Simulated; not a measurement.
**TiC: random packings**

Aim: for TiC, see where random packings of this composition relax to.

The COD entry's cell or inner coordinates are ideal or old and differ from later refinements, so a difference from it is no clean test against experiment.

Program: an electronic-structure code. Level of theory: DFT PBE, scalar-relativistic, plane waves, PAW. These are calculated values, not measurements.

1 further run of the same task is left out (set aside as unsound or not needed).

### Step 1. The starting structure

It takes space group Fm-3m (No. 225, cubic). The conventional cell has a = 4.333 Å, b = 4.333 Å, c = 4.333 Å, α = 90.00°, β = 90.00°, γ = 90.00°. Around Ti (site symmetry m-3m) lie 6 C at 2.17 Å. C (site symmetry m-3m) is surrounded by 6 Ti at 2.17 Å.

Coordinates:

```cif
data_structure
_symmetry_space_group_name_H-M 'P 1'
_symmetry_Int_Tables_number 1
_cell_length_a 3.0638
_cell_length_b 3.0638
_cell_length_c 3.0638
_cell_angle_alpha 60.000
_cell_angle_beta 60.000
_cell_angle_gamma 60.000
_cell_volume 20.34
loop_
_atom_site_label
_atom_site_type_symbol
_atom_site_fract_x
_atom_site_fract_y
_atom_site_fract_z
_atom_site_occupancy
Ti1 Ti 0.00000 0.00000 0.00000 1
C1 C 0.50000 0.50000 0.50000 1
```

It is the result of an earlier relaxation at this level (volume 10.17 Å³/atom; gap on the mesh: none (metal)).

Its energy, with the smearing taken to zero, is -2752.2712 eV for the 2-atom cell on a 16×16×16 mesh; differences below count from it.

### Step 2. Cell: atoms packed at random at 1.00 times the crystal's volume

7 Ti, 7 C were thrown into a skewed cell at random, at 1.00 times a reference volume of the solid, and pushed apart as soft spheres.

The cell holds 7 Ti, 7 C: a = 5.204 Å, b = 5.469 Å, c = 5.113 Å, α = 84.17°, β = 99.60°, γ = 86.85°.

### Step 3. Relaxation without symmetry, coarse mesh

A cheap relaxation: coarse mesh, no symmetry, loose thresholds.

input.yaml

```yaml
crystal:
  lattice:
    - [5.183441, 0.158244, -0.4364]
    - [0.158244, 5.459487, 0.275968]
    - [-0.4364, 0.275968, 5.086683]
  atoms:
    - { symbol: Ti, position: [0.565713403, 0.3204356431, 0.3593078644] }
    - { symbol: Ti, position: [0.5990500471, 0.9788526245, 0.766792481] }
    - { symbol: Ti, position: [0.2417880615, 0.7479789063, 0.4297018592] }
    - { symbol: Ti, position: [0.4684656346, 0.4395538845, 0.8387362852] }
    - { symbol: Ti, position: [0.1508459368, 0.1996088735, 0.5204573839] }
    - { symbol: Ti, position: [0.1753878744, 0.8285470927, 0.9049728991] }
    - { symbol: Ti, position: [0.9092672378, 0.5253433111, 0.1350002755] }
    - { symbol: C, position: [0.8709079376, 0.4480891243, 0.6963014224] }
    - { symbol: C, position: [0.8424899116, 0.7065042209, 0.5691592697] }
    - { symbol: C, position: [0.8237925979, 0.9498679504, 0.3935780013] }
    - { symbol: C, position: [0.202663163, 0.2056940943, 0.0743098828] }
    - { symbol: C, position: [0.6398953442, 0.76993126, 0.3193697817] }
    - { symbol: C, position: [0.9470126499, 0.2097444587, 0.8849126666] }
    - { symbol: C, position: [0.9052892504, 0.0587437026, 0.1376801337] }
  symmetry: { detect: false }
basis:
  ecutwfc: 420
kpoints:
  mp_grid: { grid: [3, 3, 3], shift: [0.0, 0.0, 0.0] }
hamiltonian:
  xc: pbe
scf:
  occupations: { method: gaussian, width: 0.1 }
  lower_state_search: "off"
output:
  forces: true
  stress: true
  eigenvalues: true
relax:
  adjacent_minimum: "off"
  f_tol: 0.04
  max_steps: 70
  cell: { stress_tol: 0.3 }
```

Command:

```sh
dft run input.yaml --threads 2 --pin off --max-ram 4096MiB --backend cpu --events-out ev --progress --plain --runs-dir out
```

The log of the run, cut to the lines that bear on the results:

```text
Warning: RAYON_NUM_THREADS=2 ignored (pool sized by the plan → 2); use --threads N
[...]
Pseudopotentials: kind: paw
Pseudopotential: Ti, paw, valence charge 12, recommended cutoff 420 eV (normal), Ti.paw
Pseudopotential: C, paw, valence charge 4, recommended cutoff 420 eV (normal), C.paw
Functional definition: PBE
[...]
Crystal: 14 atoms, lattice volume = 142.348 Å³
Basis set: ecut = 420 eV, 2773 PW (Γ), exchange–correlation on 72×80×72 points (8 copies of the dense FFT grid, shifted against one another)
Bands: 70, of which v1, the nominal top of the filled ones, is band 56 counted from 1 (55 counted from 0)
Symmetry: 1 space group operations
k-points: 14 of 27 (time reversal used)
[...]
SCF iter   1: F=—  HF=-19241.592065 eV  |F-HF|=—  |Δ(HF+E_count)|=         —  Δρ=2.01e-2  dr2=1.08e0  ethr=1.77e-3  ⟨swp⟩=6.0  Hψ=4007  notcnv=0
[...]
relax step   1: F+E_penalty+E_count = -19241.44848999 eV  Δ(F+E_penalty+E_count) = +0.000e0 eV  max|allowed force component| = 3.618e0 eV/Å  Δτ_max = 0.0000 Å  P = +15.986 GPa  Ω = 142.348 Å³  (8 SCF iters, dr2 threshold 1.00e-7 eV, accepted)
[...]
relax step   5: F+E_penalty+E_count = -19249.62201535 eV  Δ(F+E_penalty+E_count) = -1.890e0 eV  max|allowed force component| = 2.772e0 eV/Å  Δτ_max = 0.2000 Å  P = -0.126 GPa  Ω = 151.915 Å³  energy of the carried Pulay correction = -1.599e-2 eV  (7 SCF iters, dr2 threshold 1.40e-6 eV, accepted)
[...]
relax step   9: F+E_penalty+E_count = -19252.78070852 eV  Δ(F+E_penalty+E_count) = -5.308e-1 eV  max|allowed force component| = 8.868e-1 eV/Å  Δτ_max = 0.1961 Å  P = -0.307 GPa  Ω = 153.167 Å³  energy of the carried Pulay correction = -1.800e-2 eV  (7 SCF iters, dr2 threshold 1.40e-6 eV, accepted)
[...]
relax step  13: F+E_penalty+E_count = -19254.45441145 eV  Δ(F+E_penalty+E_count) = -1.070e-1 eV  max|allowed force component| = 8.825e-1 eV/Å  Δτ_max = 0.1100 Å  P = -0.093 GPa  Ω = 153.255 Å³  energy of the carried Pulay correction = -1.815e-2 eV  (7 SCF iters, dr2 threshold 1.40e-6 eV, accepted)
[...]
relax step  15: F+E_penalty+E_count = -19254.55691686 eV  Δ(F+E_penalty+E_count) = -1.025e-1 eV  max|allowed force component| = 3.168e-1 eV/Å  Δτ_max = 0.0806 Å  P = -0.061 GPa  Ω = 153.396 Å³  energy of the carried Pulay correction = -1.837e-2 eV  (9 SCF iters, accepted)
relax step  16: F+E_penalty+E_count = -19254.55984661 eV  Δ(F+E_penalty+E_count) = -2.930e-3 eV  max|allowed force component| = 1.996e-1 eV/Å  Δτ_max = 0.0508 Å  P = +0.275 GPa  Ω = 153.257 Å³  energy of the carried Pulay correction = -1.815e-2 eV  (6 SCF iters, dr2 threshold 1.40e-6 eV, accepted)
```

### Step 4. The log goes on: atoms packed at random at 1.00 times the crystal's volume

The log, continued:

```text
relax step  17: F+E_penalty+E_count = -19254.57108034 eV  Δ(F+E_penalty+E_count) = -1.123e-2 eV  max|allowed force component| = 6.219e-2 eV/Å  Δτ_max = 0.0342 Å  P = -0.288 GPa  Ω = 153.519 Å³  energy of the carried Pulay correction = -1.857e-2 eV  (6 SCF iters, dr2 threshold 1.40e-6 eV, accepted)
relax step  18: F+E_penalty+E_count = -19254.56812281 eV  Δ(F+E_penalty+E_count) = +2.958e-3 eV  max|allowed force component| = 1.298e-1 eV/Å  Δτ_max = 0.0368 Å  P = +0.260 GPa  Ω = 153.013 Å³  energy of the carried Pulay correction = -1.776e-2 eV  (6 SCF iters, dr2 threshold 4.35e-7 eV, rejected (line search))
relax step  19: F+E_penalty+E_count = -19254.57294388 eV  Δ(F+E_penalty+E_count) = -1.864e-3 eV  max|allowed force component| = 3.043e-2 eV/Å  Δτ_max = 0.0118 Å  P = -0.020 GPa  Ω = 153.272 Å³  energy of the carried Pulay correction = -1.817e-2 eV  (8 SCF iters, accepted)
relax step  20: F+E_penalty+E_count = -19254.65175492 eV  Δ(F+E_penalty+E_count) = -7.881e-2 eV  max|allowed force component| = 4.698e-2 eV/Å  Δτ_max = 0.0000 Å  P = +0.680 GPa  Ω = 153.272 Å³  stress off target by 1.66e0 GPa  SCF on the basis re-selected at this cell (its energy is not comparable with the rows above)  (6 SCF iters)
relax step  21: F+E_penalty+E_count = -19254.65643132 eV  Δ(F+E_penalty+E_count) = -4.676e-3 eV  max|allowed force component| = 3.707e-2 eV/Å  Δτ_max = 0.0146 Å  P = -0.019 GPa  Ω = 153.852 Å³  energy of the carried Pulay correction = -8.600e-4 eV  (6 SCF iters, dr2 threshold 1.40e-6 eV, accepted)
iter 1 solved again at ethr=1.62e-6 eV; its pass at ethr=3.10e-3 eV (dr2=1.82e-3 eV) is discarded
SCF iter   1: F=—  HF=-19254.657310 eV  |F-HF|=—  |Δ(HF+E_count)|=         —  Δρ=7.30e-5  dr2=3.94e-7  ethr=1.62e-6  ⟨swp⟩=3.0  Hψ=5837  notcnv=0
eigensolver tolerance schedule: the retry pair's looser diagonalisation over-reported the residual by 4610.44 of it (diagonalisation noise at an unbounded share of the residual, at the tolerance the schedule requests for it); recorded, not acted on — ethr = c·dr2/N_el stays at c = 1.0e-1
preconditioner: auto → Kerker (q_TF=auto, 2.588 Å⁻¹)  [metal: Δε(μ)=0.038 eV  Ē_g=6.931 eV  σ=0.100 eV  W_gap=0.21  n_scr=38 (ndim 8)  ℏωp=22.4 eV  f_vac=0.000  D(μ)=8.02/eV (n_scr^D=80)]
SCF iter   2: F=—  HF=-19254.657217 eV  |F-HF|=—  |Δ(HF+E_count)|=   9.30e-5  Δρ=3.73e-5  dr2=9.61e-8  ethr=3.52e-10  ⟨swp⟩=3.2  Hψ=2079  notcnv=0
SCF iter   3: F=—  HF=-19254.657224 eV  |F-HF|=—  |Δ(HF+E_count)|=   6.15e-6  Δρ=5.68e-6  dr2=8.96e-9  ethr=8.58e-11  ⟨swp⟩=2.0  Hψ=1240  notcnv=0
iter 4 did not close the SCF: its close was put off for the readings that it lacked (scf_convergence_deferred on its scf_iter line)
SCF iter   4: F=-19254.657224 eV  HF=-19254.657224 eV  |F-HF|=1.59e-9  |Δ(HF+E_count)|=   1.17e-7  Δρ=1.08e-6  dr2=1.69e-9  ethr=8.00e-12  ⟨swp⟩=2.6  Hψ=1570  notcnv=0
iter 5 did not close the SCF: its close was put off for the readings that it lacked (scf_convergence_deferred on its scf_iter line)
SCF iter   5: F=-19254.657224 eV  HF=-19254.657224 eV  |F-HF|=5.82e-11  |Δ(HF+E_count)|=   2.08e-9  Δρ=2.46e-7  dr2=1.54e-10  ethr=1.51e-12  ⟨swp⟩=2.0  Hψ=1323  notcnv=0
SCF iter   6: F=-19254.657224 eV  HF=-19254.657224 eV  |F-HF|=3.64e-12  |Δ(HF+E_count)|=  3.64e-12  Δρ=1.01e-7  dr2=1.34e-11  ethr=1.00e-12  ⟨swp⟩=2.6  Hψ=2449  notcnv=0
SCF 22 converged in 6 iterations: F = -19254.657224 eV  dr2 = 1.34e-11
relax step  22: F+E_penalty+E_count = -19254.65722374 eV  Δ(F+E_penalty+E_count) = -7.924e-4 eV  max|allowed force component| = 3.729e-2 eV/Å  Δτ_max = 0.0000 Å  P = -0.019 GPa  Ω = 153.852 Å³  stress off target by 2.01e-1 GPa  SCF on the basis re-selected at this cell (its energy is not comparable with the rows above)  (6 SCF iters)
basis re-selected at this cell: Δ(F+E_penalty+E_count) = -7.924e-4 eV, ΔP = +0.000 GPa vs the last step (what re-selecting the basis moved, of the pressure what is left beyond the Pulay correction that the steps carried, after the strain that the cell walked since its last selection, with what the two solves' SCF thresholds leave and, on support functions, any second-order correction that the steps lacked; it is no measure of the basis error at this ecutwfc). This SCF's stress stands 2.01e-1 GPa from its target on what of the cell is left free (relax.cell.stress_tol is 3.00e-1 GPa) and its largest allowed force component is 3.73e-2 eV/Å (relax.f_tol is 4.00e-2 eV/Å): within both
SCF converged after 6 iterations
Free energy (F): -19254.657224 eV
Harris-Foulkes:  -19254.657224 eV  (|F-HF|=3.64e-12)
Internal energy: -19254.617120 eV  (E = F + TS)
E sigma→0 (E₀):  -19254.637172 eV
Entropy (-TS):   -0.040103 eV (-2.865 meV/atom)
Fermi energy:    14.168629 eV
--- Per-component energies (eV) ---
  E_band       = -906.290348
  E_kinetic    = 2549.595325
  E_local      = -6125.859796  (includes V_loc(G=0)·N_el)
  E_nonlocal   = 239.910927
  E_hartree    = 2476.318373
  E_xc         = -1026.291226
  E_vxc        = -1281.275483  (∫ρ·V_xc dr)
  E_paw        = -8026.555298  (= ΣΔE_a)
  E_vpaw       = -1241.298777  (= ΣTr[D̂ρ^β])
  E_aug_tail   = 0.000906  (compensation charges beyond the density's cutoff)
  E_ewald      = -9341.736332
  E_smearing   = -0.040103  (= −TS)
  E_closure    = 0.000000  (closes the sum)
  Σ components = -19254.657224   (vs F -19254.657224, Δ=0.00e0)
--- Forces (eV/Å), atoms counted from 1 ---
  atom   1  Ti    -0.00123616    -0.02545615     0.01662412
  atom   2  Ti    -0.02049823     0.00195558    -0.00242509
  atom   3  Ti     0.01859089     0.00916503     0.01307140
  atom   4  Ti    -0.00625336    -0.01436117    -0.02151847
  atom   5  Ti     0.00690304    -0.01412062    -0.02275244
  atom   6  Ti     0.00580337     0.02620751    -0.00904938
  atom   7  Ti    -0.01352666    -0.02244033    -0.00295037
  atom   8  C     -0.01748790     0.00027834     0.01860078
  atom   9  C      0.03494123     0.00387157    -0.01349129
  atom  10  C      0.01823788    -0.00775112     0.01412937
  atom  11  C      0.00323946     0.00513813     0.00299990
  atom  12  C     -0.01152025     0.03729292     0.02435999
  atom  13  C     -0.02457125     0.00471745    -0.02231425
  atom  14  C      0.00737791    -0.00449746     0.00471610
  max |Σ_I F_I| component: 3.72e-7 eV/Å
--- Stress (GPa, compression-positive) ---
       -0.022356      -0.055600       0.008080
       -0.055600      -0.150127      -0.105839
        0.008080      -0.105839       0.115039
  P = ⅓ Tr σ = -0.0191 GPa (-0.191 kbar)
--- Band table (eV; the first three rows and the last of 14) ---
  k-point 0: bands = ["-42.8990", "-42.7962", "-42.6345", "-42.5902", "-42.5646", "-42.3785", "-42.2290", "-19.3416", "-19.3073", "-19.2834", "-19.2121", "-19.1738", "-19.1148", "-19.1130", "-19.0855", "-19.0162", "-18.9734", "-18.9158", "-18.8801", "-18.8315", "-18.8053", "-18.7246", "-18.6791", "-18.6361", "-18.6148", "-18.5029", "-18.4141", "-18.3795", "-3.1240", "-1.3958", "-1.0747", "2.1443", "2.4752", "5.5887", "6.2812", "7.1177", "7.7094", "8.0446", "8.1383", "8.3575", "8.7767", "9.5266", "10.0365", "10.6300", "10.8767", "11.4821", "11.9495", "12.1312", "12.5315", "12.6680", "12.8505", "13.3851", "13.4486", "13.5261", "13.9672", "14.1286", "14.1996", "14.4206", "14.5047", "14.8646", "15.0234", "15.3628", "15.6556", "15.7763", "15.8773", "15.9024", "16.0642", "16.1958", "16.3636", "16.6338"]
  k-point 1: bands = ["-42.8984", "-42.7965", "-42.6259", "-42.5908", "-42.5701", "-42.3821", "-42.2283", "-19.3486", "-19.3190", "-19.2868", "-19.2095", "-19.1461", "-19.1054", "-19.0905", "-19.0578", "-19.0025", "-18.9608", "-18.9015", "-18.8594", "-18.8328", "-18.7896", "-18.7367", "-18.7182", "-18.6733", "-18.6168", "-18.5610", "-18.4258", "-18.3698", "-2.8163", "-2.0522", "-0.3471", "0.9608", "3.5573", "4.9675", "6.6368", "7.0696", "7.3872", "7.5498", "8.0008", "8.8705", "9.1728", "9.5498", "10.0591", "10.4633", "11.2488", "11.7082", "12.0129", "12.1733", "12.3756", "12.6465", "12.9256", "13.2459", "13.4531", "13.6657", "13.8018", "14.0430", "14.3346", "14.5352", "14.6895", "14.9173", "15.2426", "15.3207", "15.4856", "15.5731", "15.7268", "15.9089", "16.1081", "16.2525", "16.4047", "16.5163"]
  k-point 2: bands = ["-42.8983", "-42.7965", "-42.6289", "-42.5968", "-42.5627", "-42.3790", "-42.2297", "-19.3519", "-19.3221", "-19.2875", "-19.2088", "-19.1530", "-19.1219", "-19.1146", "-19.0729", "-19.0199", "-18.9442", "-18.9320", "-18.8486", "-18.8406", "-18.7713", "-18.7259", "-18.6848", "-18.6633", "-18.6239", "-18.5008", "-18.4397", "-18.3801", "-2.8207", "-2.0941", "-0.2573", "0.9629", "3.5636", "5.0205", "6.4820", "7.0783", "7.2271", "7.6539", "8.2871", "8.8707", "9.1667", "9.7875", "10.0540", "10.4595", "10.9096", "11.3662", "11.8032", "11.9782", "12.4915", "12.7156", "12.8803", "13.1214", "13.3200", "13.4368", "13.6349", "14.1186", "14.3413", "14.5511", "14.8558", "15.0955", "15.1603", "15.3939", "15.6963", "15.7514", "15.9028", "16.0109", "16.1542", "16.3093", "16.4802", "16.5537"]
  k-point 13: bands = ["-42.8976", "-42.7954", "-42.6217", "-42.5932", "-42.5690", "-42.3830", "-42.2326", "-19.3607", "-19.3165", "-19.2730", "-19.1869", "-19.1267", "-19.1064", "-19.0819", "-19.0409", "-19.0075", "-18.9396", "-18.9025", "-18.8576", "-18.8169", "-18.7889", "-18.7539", "-18.7079", "-18.6727", "-18.6351", "-18.5874", "-18.4444", "-18.4134", "-2.6322", "-1.5724", "-1.2533", "2.1060", "2.2049", "5.5713", "6.0911", "6.8174", "7.1110", "8.0317", "8.2223", "8.4281", "8.7111", "9.9780", "10.6669", "10.9683", "11.1891", "11.6968", "11.9961", "12.1499", "12.3586", "12.7951", "12.8395", "12.9938", "13.3393", "13.5361", "13.8568", "14.0562", "14.2351", "14.5251", "14.6811", "15.0093", "15.1207", "15.4447", "15.6011", "15.8455", "15.9941", "16.1104", "16.1801", "16.4323", "16.5376", "16.6696"]
--- Relaxed structure (20 steps of the walk, 18 accepted, 2 SCFs on fresh bases) ---
  F+E_penalty+E_count = -19254.65722374 eV   max|allowed force component| = 3.729e-2 eV/Å   (the final SCF, on the basis selected at the relaxed cell)
  cell:  # Å, volume = 153.8519 Å³
    - [5.267571032357124, -0.016173270724274193, -0.3195749013402151]
    - [-0.04354824430214561, 5.340065440909478, -0.08654386381092433]
    - [-0.293527604725301, -0.07615894226270442, 5.488709452212412]
  atoms:
    - { symbol: Ti, position: [0.5212290970038318, 0.34633788895643874, 0.3379734251303551] }
    - { symbol: Ti, position: [0.7638469508278471, 0.9638743018864254, 0.7319821629525138] }
    - { symbol: Ti, position: [0.2374734107788588, 0.7773547267297762, 0.5443752038098048] }
    - { symbol: Ti, position: [0.4060598462210581, 0.3748732930045155, 0.8414096609550192] }
    - { symbol: Ti, position: [0.040688116439177635, 0.25242589781330094, 0.44325217515640847] }
    - { symbol: Ti, position: [0.36352084984813987, 0.8777978226536783, 1.084786355240291] }
    - { symbol: Ti, position: [0.906770477313643, 0.5743474543580321, 0.08167395567076575] }
    - { symbol: C, position: [0.7772490634280502, 0.41208434613198114, 0.7046362215200693] }
    - { symbol: C, position: [0.843526467186085, 0.5997250024458979, 0.5150873681300246] }
    - { symbol: C, position: [0.7380540742544034, 0.9879112883847796, 0.28491656864600456] }
    - { symbol: C, position: [0.10366885383583047, 0.20443450318409812, 0.06726646821477925] }
    - { symbol: C, position: [0.6304394967439737, 0.7609427670374554, 0.3997580147900061] }
    - { symbol: C, position: [1.0188585951468214, 0.2941796419542534, 0.8199662102367491] }
    - { symbol: C, position: [0.9911837507722807, -0.0373937876406318, 0.17319641604720976] }
```

Run time: 1.8 min. Hardware: 2 threads of Intel Xeon 6975P-C (Granite Rapids), shared host; peak memory 0.52 GiB.

Step by step:

```tsv
step	energy from step 1 (eV/cell)	largest force component (eV/Å)	pressure (GPa)	volume (Å³)
1	0.0000	3.6176	15.99	142.35
2	-2.2741	2.3533	4.79	149.53
3	-4.1702	2.5349	1.53	152.16
4	-6.2832	3.4930	-1.14	153.75
5	-8.1735	2.7724	-0.13	151.91
6	-9.6000	1.1767	0.66	152.03
7	-10.3700	1.0823	0.95	153.06
8	-10.8014	1.1905	0.86	153.19
9	-11.3322	0.8868	-0.31	153.17
10	-11.9098	1.0602	0.79	151.86
11	-12.2618	1.5028	1.44	152.54
12	-12.8989	0.5989	1.50	151.89
13	-13.0059	0.8825	-0.09	153.25
14x	-12.9451	0.5337	0.04	154.26
15	-13.1084	0.3168	-0.06	153.40
16	-13.1114	0.1996	0.28	153.26
17	-13.1226	0.0622	-0.29	153.52
18x	-13.1196	0.1298	0.26	153.01
19	-13.1245	0.0304	-0.02	153.27
20	-13.2033	0.0470	0.68	153.27
21	-13.2079	0.0371	-0.02	153.85
22	-13.2087	0.0373	-0.02	153.85
```

Step 1 is the start. Steps 20, 22 repeat the geometry before on a plane-wave basis chosen anew for that cell, so the energy can jump there without any move; the table keeps such jumps. 2 steps were tried and not accepted (marked x).

| input's cell | before | after | change |
| --- | --- | --- | --- |
| a (Å) | 5.204 | 5.277 | +1.4 % |
| b (Å) | 5.469 | 5.341 | -2.3 % |
| c (Å) | 5.113 | 5.497 | +7.5 % |
| α (°) | 84.17 | 91.70 | +7.53° |
| β (°) | 99.60 | 96.53 | -3.07° |
| γ (°) | 86.85 | 90.59 | +3.74° |
| volume (Å³/atom) | 10.17 | 10.99 | +8.1 % |

Largest move: Ti6, 1.34 Å, apart from the change of the cell.

(Part 1 of 2 ends here.)
